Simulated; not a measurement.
# Si3N4: further runs on the relaxed cell, part 2 of 4

This session takes Si3N4 and sets out to see whether it has a gap, which orbitals make up the states near it and how charge is shared, get the carriers' masses, compute the optical spectrum and see how the gap depends on the functional.

DFT PBE, scalar-relativistic, plane waves, PAW. Steps at another level of theory say so in their titles or inputs.

## 4. Levels beside the edges

input.yaml

```yaml
crystal:
  lattice:
    - [0.0, 3.894618642, 3.894618642]
    - [3.894618642, 0.0, 3.894618642]
    - [3.894618642, 3.894618642, 0.0]
  atoms:
    - { symbol: Si, position: [0.125, 0.125, 0.625] }
    - { symbol: Si, position: [0.125, 0.625, 0.125] }
    - { symbol: Si, position: [0.625, 0.125, 0.125] }
    - { symbol: Si, position: [0.125, 0.125, 0.125] }
    - { symbol: Si, position: [0.75, 0.75, 0.75] }
    - { symbol: Si, position: [0.5, 0.5, 0.5] }
    - { symbol: "N", position: [0.3675422946, 0.3675422946, 0.3675422946] }
    - { symbol: "N", position: [0.3526268838, 0.8824577054, 0.8824577054] }
    - { symbol: "N", position: [0.8824577054, 0.8824577054, 0.3526268838] }
    - { symbol: "N", position: [0.8824577054, 0.3526268838, 0.8824577054] }
    - { symbol: "N", position: [0.3675422946, 0.3675422946, 0.8973731162] }
    - { symbol: "N", position: [0.3675422946, 0.8973731162, 0.3675422946] }
    - { symbol: "N", position: [0.8824577054, 0.8824577054, 0.8824577054] }
    - { symbol: "N", position: [0.8973731162, 0.3675422946, 0.3675422946] }
basis:
  ecutwfc: 420
kpoints:
  mp_grid: { grid: [6, 6, 6] }
hamiltonian:
  xc: pbe
scf:
  occupations: { method: gaussian, width: 0.02 }
output:
  forces: false
  stress: false
  eigenvalues: true
  eigenstates:
    kpoints:
      - [0.0, 0.166667, -0.166667]
      - [0.0, 0.179063956, -0.154270044]
      - [0.0, 0.154270044, -0.179063956]
      - [0.012396956, 0.166667, -0.154270044]
      - [-0.012396956, 0.166667, -0.179063956]
      - [0.012396956, 0.179063956, -0.166667]
      - [-0.012396956, 0.154270044, -0.166667]
      - [0.008765972, 0.175432972, -0.149135056]
      - [-0.008765972, 0.157901028, -0.184198944]
      - [0.008765972, 0.184198944, -0.157901028]
      - [-0.008765972, 0.149135056, -0.175432972]
      - [0.017531944, 0.175432972, -0.157901028]
      - [-0.017531944, 0.157901028, -0.175432972]
      - [0.014314772, 0.180981772, -0.152352228]
      - [-0.014314772, 0.152352228, -0.180981772]
      - [0.0, 0.0, 0.0]
      - [0.0, 0.012396956, 0.012396956]
      - [0.0, -0.012396956, -0.012396956]
      - [0.012396956, 0.0, 0.012396956]
      - [-0.012396956, 0.0, -0.012396956]
      - [0.012396956, 0.012396956, 0.0]
      - [-0.012396956, -0.012396956, 0.0]
      - [0.008765972, 0.008765972, 0.017531944]
      - [-0.008765972, -0.008765972, -0.017531944]
      - [0.008765972, 0.017531944, 0.008765972]
      - [-0.008765972, -0.017531944, -0.008765972]
      - [0.017531944, 0.008765972, 0.008765972]
      - [-0.017531944, -0.008765972, -0.008765972]
      - [0.014314772, 0.014314772, 0.014314772]
      - [-0.014314772, -0.014314772, -0.014314772]
    e_range: [-4.842052, 4.842052]
checkpoint:
  read: start.run
  write: ck
  compress: false
  write_wavefunctions: false
  write_every: 100000
```

The run is started by

```bash
dft run input.yaml --threads 4 --pin off --max-ram 10240MiB --backend cpu --events-out ev --progress --plain --runs-dir out
```

What it wrote:

```text
Warning: checkpoint.read: basis.xc_grid differs: saved 2, current 1 (points along each axis for each point of the dense box; where the key is left out runs that use forces, runs that use the stress, dielectric runs by a finite field, finite-displacement phonons, runs of phonons.displacement_patterns under a GGA or a meta-GGA, phonons by method: dfpt, dielectric runs by the response, runs on support functions, runs on PAW files under a meta-GGA or a hybrid on one, runs at kind: all_electron or under a hybrid on a GGA, runs under a text's formulas of a gradient, and runs on PAW files that evaluate rPW86 or Becke's exchange or LYP's correlation can take a finer level, which can go by the root key accuracy; a number is taken as typed: the saved number, typed, holds this deck to the state's level, where the deck is accepted there); the SCF iterates at this deck's level from the saved density; a trajectory continued from that state goes on on another energy surface; basis.xc_grid: 2, typed and accepted, keeps it on the saved one
Warning: RAYON_NUM_THREADS=4 ignored (pool sized by the plan → 4); use --threads N
Engine: dft, x86_64-unknown-linux-gnu
Pseudopotentials: kind: paw
Pseudopotential: Si, paw, valence charge 4, recommended cutoff 420 eV (normal), Si.paw
Pseudopotential: N, paw, valence charge 5, recommended cutoff 420 eV (normal), N.paw
Functional definition: PBE
  parameter kappa = 0.804
  parameter beta = 0.06672455060314922
  exchange = pbe_x(kappa = kappa, mu = beta*pi^2/3)
  correlation = pbe_c(beta = beta)
Crystal: 14 atoms, lattice volume = 118.148 Å³
Basis set: ecut = 420 eV, 2277 PW (Γ)
Bands: 46, of which v1, the nominal top of the filled ones, is band 32 counted from 1 (31 counted from 0)
Symmetry: 48 space group operations
Space group: Fd-3m (ITA 227), of the structure as read, at distance tolerance 4.9e-5 Å
k-points: 16 of 216
Non-local potential: Si, projectors of the file, l = 0: 2, l = 1: 2, l = 2: 2
Non-local potential: N, projectors of the file, l = 0: 2, l = 1: 2, l = 2: 1
PAW form: soft (Blöchl's): semilocal exchange-correlation on the pseudo side does not see the compensation charge
PAW one-centre angular grid: Si, 110 points (default); XC on 64 Gauss nodes
PAW one-centre angular grid: N, 110 points (default); XC on 64 Gauss nodes
Initial density: read from a saved state, or passed on in memory by an earlier SCF of this step, an earlier step, the calling program or the single point that the run made first
Initial wavefunctions: pseudopotential atomic-orbital guess
Functional: x = pbe(κ = 0.804, μ = 0.2195149727645171), c = pbe(β = 0.06672455060314922)
iter 1 solved again at ethr=1.79e-7 eV; its pass at ethr=3.10e-3 eV (dr2=1.15e-4 eV) is discarded
SCF iter   1: F=—  HF=-6899.800905 eV  |F-HF|=—  |Δ(HF+E_count)|=         —  Δρ=3.69e-6  dr2=2.62e-8  ethr=1.79e-7  ⟨swp⟩=5.0  Hψ=6413  notcnv=0
eigensolver tolerance schedule: the retry pair's looser diagonalisation over-reported the residual by 4380.26 of it (diagonalisation noise at 0.34 of the residual, at the tolerance the schedule requests for it); recorded, not acted on — ethr = c·dr2/N_el stays at c = 1.0e-1
preconditioner: auto → Resta (q_TF=auto, 2.463 Å⁻¹)  ε∞=4.4  [insulator: Δε(μ)=3.342 eV  Ē_g=14.864 eV  σ=0.020 eV  W_gap=1.00  n_scr=26 (ndim 8)  ℏωp=27.3 eV  f_vac=0.000  D(μ)=0.00/eV (n_scr^D=0)  ε∞_Penn≈4.4]
SCF iter   2: F=—  HF=-6899.800906 eV  |F-HF|=—  |Δ(HF+E_count)|=   1.48e-6  Δρ=1.59e-6  dr2=4.02e-9  ethr=4.09e-11  ⟨swp⟩=7.9  Hψ=2781  notcnv=0
SCF iter   3: F=-6899.800906 eV  HF=-6899.800906 eV  |F-HF|=1.86e-10  |Δ(HF+E_count)|=  3.52e-10  Δρ=5.44e-7  dr2=3.48e-10  ethr=6.28e-12  ⟨swp⟩=1.0  Hψ=2022  notcnv=0
SCF 1 converged in 3 iterations: F = -6899.800906 eV  dr2 = 3.48e-10
NSCF: frozen V_eff on 30 k-points
SCF converged after 3 iterations
Free energy (F): -6899.800906 eV
Harris-Foulkes:  -6899.800906 eV  (|F-HF|=1.86e-10)
Internal energy: -6899.800906 eV  (E = F + TS)
E sigma→0 (E₀):  -6899.800906 eV
Fermi energy:    12.640475 eV
--- Per-component energies (eV) ---
  E_band       = 270.751738
  E_kinetic    = 1360.228464
  E_local      = -1484.075030  (includes V_loc(G=0)·N_el)
  E_nonlocal   = 501.648603
  E_hartree    = 491.975401
  E_xc         = -831.423666
  E_vxc        = -919.178506  (∫ρ·V_xc dr)
  E_paw        = -4098.094632  (= ΣΔE_a)
  E_vpaw       = -171.823033  (= ΣTr[D̂ρ^β])
  E_aug_tail   = 0.000852  (compensation charges beyond the density's cutoff)
  E_ewald      = -2840.060899
  E_smearing   = -0.000000  (= −TS)
  E_closure    = -0.000000  (closes the sum)
  Σ components = -6899.800906   (vs F -6899.800906, Δ=0.00e0)
--- Band table (eV; the first three rows and the last of 16) ---
  k-point 0: bands = ["-7.7858", "-4.5156", "-3.5962", "-3.5962", "-3.5962", "-2.6382", "-2.6382", "-2.6382", "0.5190", "1.5455", "2.1148", "2.1148", "2.1148", "3.8000", "3.8000", "6.8054", "6.8054", "6.8054", "8.6481", "8.6481", "8.6481", "9.0978", "9.0978", "9.0978", "10.1931", "10.1931", "10.8125", "10.8125", "10.8125", "10.9284", "10.9284", "10.9284", "14.3114", "14.3114", "14.3114", "15.8420", "16.9114", "17.7442", "18.4782", "18.4782", "18.7436", "18.7436", "18.7436", "20.5259", "20.5259", "20.5259"]
  k-point 1: bands = ["-7.6385", "-4.6910", "-3.9160", "-3.5693", "-3.5693", "-2.7497", "-2.7407", "-2.7407", "0.8843", "1.8510", "2.3148", "2.3148", "2.6930", "4.0546", "4.0546", "6.3167", "6.7358", "6.7358", "8.2520", "8.2520", "8.5409", "8.7315", "9.0047", "9.0047", "9.9364", "9.9364", "10.1915", "10.5781", "10.5781", "10.6745", "10.8871", "10.8871", "14.7030", "14.8148", "14.8148", "16.3475", "17.2986", "18.1974", "18.9080", "18.9080", "19.0289", "19.1835", "19.1835", "20.0451", "20.7766", "20.7766"]
  k-point 2: bands = ["-7.2197", "-5.4162", "-4.0841", "-3.4812", "-3.4812", "-3.0309", "-2.9729", "-2.9729", "1.6181", "2.5324", "2.8583", "2.8583", "4.0494", "4.4676", "4.4676", "5.5303", "6.5203", "6.5203", "7.2872", "7.8767", "7.8767", "8.5218", "8.5218", "8.5698", "8.9400", "9.2422", "9.2422", "10.3602", "10.4521", "10.4521", "10.7546", "10.7546", "15.4155", "15.8605", "15.8605", "17.4684", "17.6282", "18.6609", "18.6609", "18.8579", "19.7071", "20.0683", "20.4330", "20.4330", "21.0196", "21.0196"]
  k-point 15: bands = ["-6.0819", "-6.0819", "-4.7868", "-4.7868", "-3.3138", "-3.3138", "-2.6098", "-2.6098", "3.1907", "3.1907", "3.9297", "3.9297", "4.8243", "4.8243", "5.5196", "5.5196", "5.7883", "5.7883", "6.6406", "6.6406", "7.2988", "7.2988", "7.6098", "7.6098", "8.8949", "8.8949", "9.2466", "9.2466", "9.7658", "9.7658", "10.3675", "10.3675", "17.6332", "17.6332", "18.0180", "18.0180", "18.8447", "18.8447", "19.7009", "19.7009", "20.5624", "20.5624", "20.7567", "20.7567", "21.7174", "21.7174"]
```

It took 10 s on 4 threads of AMD EPYC (Zen 3), shared host; peak memory 0.48 GiB.

The search puts the valence top at k = (0.000, 0.167, -0.167) and the conduction bottom at (0.000, 0.000, 0.000), 3.34 eV apart.

Curvature masses (electron masses; step 0.02 1/Å; n/a where the band is flat or the point is no extremum):

| carrier | band | x | y | z | [110] | [101] | [011] | [111] |
| --- | --- | --- | --- | --- | --- | --- | --- | --- |
| hole | 32 | 1.04 | 0.61 | 0.61 | 0.80 | 0.80 | 0.34 | 0.43 |
| electron | 33 | 0.58 | 0.58 | 0.58 | 0.47 | 0.47 | 0.47 | 0.44 |
| electron | 34 | 0.33 | 0.33 | 0.33 | 0.38 | 0.38 | 0.38 | 0.36 |
| electron | 35 | 0.33 | 0.33 | 0.33 | 0.33 | 0.33 | 0.33 | 0.36 |

[end of part 2 of 4]
